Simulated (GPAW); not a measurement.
Runs of GPAW 26.7.0 on TePdSe. The structure is trigonal, space group P3m1 (No. 156). The conventional cell has a = 3.927 Å, b = 3.927 Å, c = 5.029 Å, α = 90.00°, β = 90.00°, γ = 120.00°. Around Te (site symmetry 3m) lie 3 Pd at 2.66 Å. Pd (site symmetry 3m) is surrounded by 3 Se at 2.60 Å and 3 Te at 2.66 Å. Around Se (site symmetry 3m) lie 3 Pd at 2.60 Å. The cell comes from a database or a generator and needn't be the stable form of this composition.

```csv
level,U,k mesh,band points,pressure (GPa),largest force (eV/Å)
PBEsol+U,Pd d U = 8 eV,7 × 7 × 5,80,-3.8,0.06
PBEsol+U,Pd d U = 3 eV,7 × 7 × 5,80,-3.4,0.08
PBEsol+U,Pd d U = 4 eV,7 × 7 × 5,80,-3.4,0.06
PBEsol,-,8 × 8 × 5,60,-3.2,(a)
PBEsol+U,Pd d U = 1 eV,7 × 7 × 5,80,-3.2,0.11
```

Alike in all rows: task band structure; potentials or basis PAW data sets generated in the run's folder for this functional, pw; no spin polarisation; cell as given; cutoff (eV) 600; smearing fermi-dirac 0.05 eV.

Question: Fill in the values left out.

Answer: (a) 0.09.

Caveats: U without spin polarisation on a metal has little footing (some runs).

Wall-clock times with 3 atoms in the input: PBEsol band structure, 99 s; PBEsol+U band structure (4 runs), 1.7 min each. They ran on one thread of Arm Neoverse V2. The times give a sense of scale, and aren't a controlled comparison. The hosts were shared with other jobs, which can slow a run.
